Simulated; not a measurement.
# C₂H₈B₂: a spread of methods and bases, part 2 of 2

Gaussian basis; the settings change from run to run. Earlier steps stand in the parts before.

## Step 6: wB97M-V/cc-pVTZ-DK

in.yaml

```yaml
crystal:
  periodic: [false, false, false]
  atoms:
    - {symbol: B, position_ang: [-1.035467, 1.439191, -0.110260]}
    - {symbol: B, position_ang: [-0.070707, 0.102170, -0.005506]}
    - {symbol: C, position_ang: [0.380919, -0.465381, 1.391387]}
    - {symbol: C, position_ang: [0.425560, -0.643776, -1.299612]}
    - {symbol: H, position_ang: [-0.589800, 2.555139, -0.107185]}
    - {symbol: H, position_ang: [-2.231724, 1.363560, -0.194986]}
    - {symbol: H, position_ang: [-0.250829, -0.207289, 2.243579]}
    - {symbol: H, position_ang: [1.364628, -0.011206, 1.584390]}
    - {symbol: H, position_ang: [0.545675, -1.547194, 1.377600]}
    - {symbol: H, position_ang: [-0.300938, -1.454029, -1.463600]}
    - {symbol: H, position_ang: [1.395635, -1.131650, -1.163222]}
    - {symbol: H, position_ang: [0.443849, -0.054633, -2.218583]}
basis:
  gaussian: {orbitals: cc-pVTZ-DK}
hamiltonian: {xc: {name: wB97M-V}}
```

Command:

```bash
$ dft run in.yaml --threads 2 --pin off --events-out ev --progress --plain --max-ram 4352MiB
```

The program printed:

```text
Functional definition: wB97M-V
  name "wB97M-V"
  cite "Mardirossian & Head-Gordon, J. Chem. Phys. 144, 214110 (2016) doi:10.1063/1.4952647"
  cite "Becke, J. Chem. Phys. 107, 8554 (1997) doi:10.1063/1.475007"
  cite "Vydrov & Van Voorhis, J. Chem. Phys. 133, 244103 (2010) doi:10.1063/1.3521275"
  # Of w^i u^j: cxij and so on, Table III.
  parameter omega = 0.3/bohr
  parameter cx = 0.15
  parameter cx01 = 1.007
  parameter cx10 = 0.259
  parameter css00 = 0.443
  parameter css04 = -1.437
  parameter css10 = -4.535
  parameter css20 = -3.390
  parameter css43 = 4.278
  parameter cos00 = 1.000
  parameter cos10 = 1.358
  parameter cos20 = 2.924
  parameter cos21 = -8.812
  parameter cos60 = -1.390
  parameter cos61 = 9.142
  parameter b = 6.0
  parameter c = 0.01
  gx(w, u) = 1 - cx + cx01*u + cx10*w
  gss(w, u) = css00 + css04*u^4 + css10*w + css20*w^2 + css43*w^4*u^3
  gos(w, u) = cos00 + cos10*w + (cos20 + cos21*u)*w^2 + (cos60 + cos61*u)*w^6
  exchange = spin_sum(e_x_unif_sr(omega)*gx(b97_w, b97_u_x)) + cx*exact_x_sr(omega) + exact_x_lr(omega)
  correlation = spin_sum(e_c_pw_mod_same_spin*gss(b97_w, b97_u_same))
      + integral(e_c_pw_mod_opposite_spin*gos(b97_w_opposite, b97_u_opposite)) + vv10(b, c)
1236 factors; their error is unknown
324 factors; integrals over basis functions are off by at most 1.5e-5 eV
mean field evaluation 1: about -3551.1822 eV, gradient 4.7e1 eV
mean field evaluation 2: about -3553.6962 eV, gradient 3.3e1 eV
mean field evaluation 4: about -3556.1753 eV, gradient 6.7e-1 eV
mean field evaluation 8: about -3556.1609 eV, gradient 7.4e-3 eV
mean field -3556.16091642 eV, -130.6865032259 hartree, gradient 4.6e-5 eV, S^2 0.000000; 0 other end points of the search recorded, 0 dependent functions left out
reference -3556.16096920 eV, -130.6865051655 hartree; 15, 15 occupied and 217, 217 virtual orbitals, 1236 factors
Total energy: -3556.16096920 eV, -130.6865051655 hartree
Relativity: scalar
```

Run time: 7.5 s. Hardware: 2 threads of Arm Neoverse V2, shared host; peak memory 0.5 GiB.

## Step 7: RPBE/cc-pVTZ

This run has charge +1, multiplicity 2, D4 dispersion.

Edit in.yaml of step 6 so:

```diff
@@ -16,3 +16,6 @@
 basis:
-  gaussian: {orbitals: cc-pVTZ-DK}
-hamiltonian: {xc: {name: wB97M-V}}
+  gaussian: {orbitals: cc-pVTZ}
+total_charge: 1
+magnetization: {spin_polarized: true, initial_magnetization: 1}
+hamiltonian: {xc: {name: RPBE}, dispersion: d4}
+output: {forces: true}
```

Launched as before.

The program printed:

```text
Functional definition: RPBE
  name "RPBE"
  cite "Hammer, Hansen & Nørskov, Phys. Rev. B 59, 7413 (1999) doi:10.1103/PhysRevB.59.7413"
  cite "Perdew, Burke & Ernzerhof, Phys. Rev. Lett. 77, 3865 (1996) doi:10.1103/PhysRevLett.77.3865"
  parameter kappa = 0.804
  parameter beta = 0.06672455060314922
  exchange = rpbe_x(kappa = kappa, mu = beta*pi^2/3)
  correlation = pbe_c(beta = beta)
1232 factors; their error is unknown
mean field evaluation 1: about -3523.9707 eV, gradient 6.8e1 eV
mean field evaluation 2: about -3437.3774 eV, gradient 1.2e2 eV
mean field evaluation 4: about -3546.8704 eV, gradient 1.4e1 eV
mean field evaluation 8: about -3548.3312 eV, gradient 2.6e-1 eV
mean field evaluation 16: about -3548.2979 eV, gradient 2.4e-4 eV
mean field evaluation 32: about -3547.1313 eV, gradient 1.6e-1 eV
mean field -3548.29793927 eV, -130.3975441454 hartree, gradient 1.9e-5 eV, S^2 0.751815; 2 other end points of the search recorded, 0 dependent functions left out
the calculation of the forces begins
reference -3548.29798192 eV, -130.3975457129 hartree; 15, 14 occupied and 217, 218 virtual orbitals, 1232 factors
Total energy: -3548.88072854 eV, -130.4189612560 hartree
Atom 0 at    -1.035467     1.439191    -0.110260 Å, force    -1.476200     2.046061    -0.160980 eV/Å
Atom 1 at    -0.070707     0.102170    -0.005506 Å, force     2.417120    -3.349636     0.263094 eV/Å
Atom 2 at     0.380919    -0.465381     1.391387 Å, force    -0.677841     1.401775     0.669545 eV/Å
Atom 3 at     0.425560    -0.643776    -1.299612 Å, force    -1.058504     1.005594    -0.858376 eV/Å
Atom 4 at    -0.589800     2.555139    -0.107185 Å, force     0.823545    -0.267265     0.073166 eV/Å
Atom 5 at    -2.231724     1.363560    -0.194986 Å, force    -0.004163    -0.868731     0.016162 eV/Å
Atom 6 at    -0.250829    -0.207289     2.243579 Å, force     0.016896    -0.100633     0.412748 eV/Å
Atom 7 at     1.364628    -0.011206     1.584390 Å, force     0.164309     0.393392    -0.055486 eV/Å
Atom 8 at     0.545675    -1.547194     1.377600 Å, force    -0.401547    -0.437169    -0.475831 eV/Å
Atom 9 at    -0.300938    -1.454029    -1.463600 Å, force    -0.429257    -0.027820     0.027786 eV/Å
Atom 10 at     1.395635    -1.131650    -1.163222 Å, force     0.505553     0.294366     0.486282 eV/Å
Atom 11 at     0.443849    -0.054633    -2.218583 Å, force     0.120089    -0.089935    -0.398111 eV/Å
Dipole moment:    -0.106531     0.147661    -0.011602 e Å
```

Wall time 6.5 s (2 threads of Arm Neoverse V2, shared host).

Largest force 4.139 eV/Å, ⟨S²⟩ 0.752.

## Step 8: SVWN5/def2-mTZVP

Options: unrestricted orbitals.

Edit in.yaml of step 7 so:

```diff
@@ -16,6 +16,5 @@
 basis:
-  gaussian: {orbitals: cc-pVTZ}
-total_charge: 1
-magnetization: {spin_polarized: true, initial_magnetization: 1}
-hamiltonian: {xc: {name: RPBE}, dispersion: d4}
+  gaussian: {orbitals: def2-mTZVP}
+magnetization: {spin_polarized: true, initial_magnetization: 0}
+hamiltonian: {xc: {name: SVWN5}}
 output: {forces: true}
```

Same command.

The program printed:

```text
Functional definition: SVWN5
  name "SVWN5"
  cite "Dirac, Proc. Camb. Phil. Soc. 26, 376 (1930) doi:10.1017/S0305004100016108"
  cite "Slater, Phys. Rev. 81, 385 (1951) doi:10.1103/PhysRev.81.385"
  cite "Vosko, Wilk & Nusair, Can. J. Phys. 58, 1200 (1980) doi:10.1139/p80-159"
  exchange = slater_x
  correlation = vwn5_c
1068 factors; their error is unknown
mean field evaluation 1: about -3503.1416 eV, gradient 6.0e1 eV
mean field evaluation 2: about -3470.6053 eV, gradient 8.9e1 eV
mean field evaluation 4: about -3519.7544 eV, gradient 5.5e0 eV
mean field evaluation 8: about -3519.8593 eV, gradient 3.3e-1 eV
mean field evaluation 16: about -3519.8598 eV, gradient 7.5e-6 eV
mean field -3519.85981128 eV, -129.3524622177 hartree, gradient 7.5e-6 eV, S^2 0.000000; 0 other end points of the search recorded, 0 dependent functions left out
the calculation of the forces begins
reference -3519.85985692 eV, -129.3524638953 hartree; 15, 15 occupied and 85, 85 virtual orbitals, 1068 factors
Total energy: -3519.85985692 eV, -129.3524638953 hartree
Atom 0 at    -1.035467     1.439191    -0.110260 Å, force     0.394495    -0.546297     0.042739 eV/Å
Atom 1 at    -0.070707     0.102170    -0.005506 Å, force    -0.131040     0.181575    -0.014100 eV/Å
Atom 2 at     0.380919    -0.465381     1.391387 Å, force    -0.244410     0.209840    -0.527559 eV/Å
Atom 3 at     0.425560    -0.643776    -1.299612 Å, force    -0.160013     0.350578     0.483593 eV/Å
Atom 4 at    -0.589800     2.555139    -0.107185 Å, force     0.055976     0.187046    -0.000541 eV/Å
Atom 5 at    -2.231724     1.363560    -0.194986 Å, force    -0.194945     0.005075    -0.014556 eV/Å
Atom 6 at    -0.250829    -0.207289     2.243579 Å, force    -0.144935     0.066491     0.250225 eV/Å
Atom 7 at     1.364628    -0.011206     1.584390 Å, force     0.263978     0.107289     0.070793 eV/Å
Atom 8 at     0.545675    -1.547194     1.377600 Å, force     0.068569    -0.310046    -0.011572 eV/Å
Atom 9 at    -0.300938    -1.454029    -1.463600 Å, force    -0.179736    -0.223948    -0.061388 eV/Å
Atom 10 at     1.395635    -1.131650    -1.163222 Å, force     0.270624    -0.159347     0.048266 eV/Å
Atom 11 at     0.443849    -0.054633    -2.218583 Å, force     0.001437     0.131743    -0.265901 eV/Å
Dipole moment:     0.098334    -0.136213     0.010726 e Å
```

Wall time 1.1 s (2 threads of Arm Neoverse V2, shared host).

Largest force 0.675 eV/Å, dipole 0.81 D, ⟨S²⟩ 0.000.

## Step 9: RPA/def2-TZVPD

This run has correlated electrons set to all, the search for lower states set to off.

Edit in.yaml of step 8 so:

```diff
@@ -16,5 +16,5 @@
 basis:
-  gaussian: {orbitals: def2-mTZVP}
-magnetization: {spin_polarized: true, initial_magnetization: 0}
-hamiltonian: {xc: {name: SVWN5}}
-output: {forces: true}
+  gaussian: {orbitals: def2-TZVPD}
+hamiltonian: {xc: {name: r2SCAN}}
+correlation: {method: rpa, electrons: all}
+scf: {lower_state_search: off}
```

The command is unchanged.

The program printed:

```text
Functional definition: r2SCAN
  name "r2SCAN"
  cite "Furness, Kaplan, Ning, Perdew & Sun, J. Phys. Chem. Lett. 11, 8208 (2020) doi:10.1021/acs.jpclett.0c02405"
  cite "Furness, Kaplan, Ning, Perdew & Sun, J. Phys. Chem. Lett. 11, 9248 (2020) doi:10.1021/acs.jpclett.0c03077"
  parent r2scan
  parameter k0 = 0.174
  parameter k1 = 0.065
  parameter a1 = 4.9479
  exchange = r2scan_x(k0 = k0, k1 = k1, a1 = a1)
  correlation = r2scan_c
these checks for a lower state are left out or cut short: stability, starts, cluster_reference, orbital_swaps, neighbouring_geometries, increment
1530 factors; integrals over basis functions are off by at most 1.1e-3 eV
mean field evaluation 1: about -3542.4216 eV, gradient 7.3e1 eV
mean field evaluation 2: about -3542.4213 eV, gradient 7.3e1 eV
mean field evaluation 4: about -3554.2849 eV, gradient 1.4e1 eV
mean field evaluation 8: about -3554.9650 eV, gradient 6.3e-1 eV
mean field evaluation 16: about -3554.9661 eV, gradient 1.7e-4 eV
mean field -3554.96609986 eV, -130.6425945273 hartree, gradient 6.3e-6 eV, S^2 0.000000; 0 other end points of the search recorded, 0 dependent functions left out
reference -3530.79770454 eV, -129.7544223812 hartree; 15, 15 occupied and 205, 205 virtual orbitals, 1530 factors
Total energy: -3559.53293828 eV, -130.8104227437 hartree
Checks for a lower state left out: stability, starts, cluster_reference, orbital_swaps, neighbouring_geometries, increment
```

Run time: 7 s. Hardware: 2 threads of Arm Neoverse V2, shared host; peak memory 0.55 GiB.

## Step 10: All runs side by side

```csv
level,charge,multiplicity,geometry,functions,energy (eV),time
r2SCANh/def2-SVPD,0,1,shaken,144,-3548.576,4.1 s
SVWN5/aug-cc-pVDZ,0,1,"relaxed, point charge",164,-3519.001,1.8 s
LC-wPBE/6-31G,1,2,relaxed,52,-3542.880,4.9 s
PBE/def2-TZVPP,-1,2,relaxed,236,-3551.646,23 s
wB97M-V/cc-pVTZ-DK,0,1,relaxed,232,-3556.161,7.5 s
RPBE/cc-pVTZ,1,2,relaxed,232,-3548.881,6.5 s
SVWN5/def2-mTZVP,0,1,relaxed,100,-3519.860,1.1 s
RPA/def2-TZVPD,0,1,relaxed,220,-3559.533,7 s
```

## Step 11: Summary of results

What follows sums up all 2 parts.

| quantity | value |
| --- | --- |
| runs | 8 |
| quickest | SVWN5/def2-mTZVP, 1.1 s |
| slowest | PBE/def2-TZVPP, 23 s |
| spread of total energies, same state and geometry | 39.7 eV |

In words: Run time spans a factor of 20, from SVWN5/def2-mTZVP to PBE/def2-TZVPP. The jobs differ in tasks and options as well as level. The totals spread over 40 eV; they can't be compared across methods or bases. At the PBE0-D4/def2-TZVP geometry and in the same state, runs without warnings or point charges leave forces up to 0.68 eV/Å (SVWN5/def2-mTZVP), against 14.4 eV/Å where the atoms were moved.
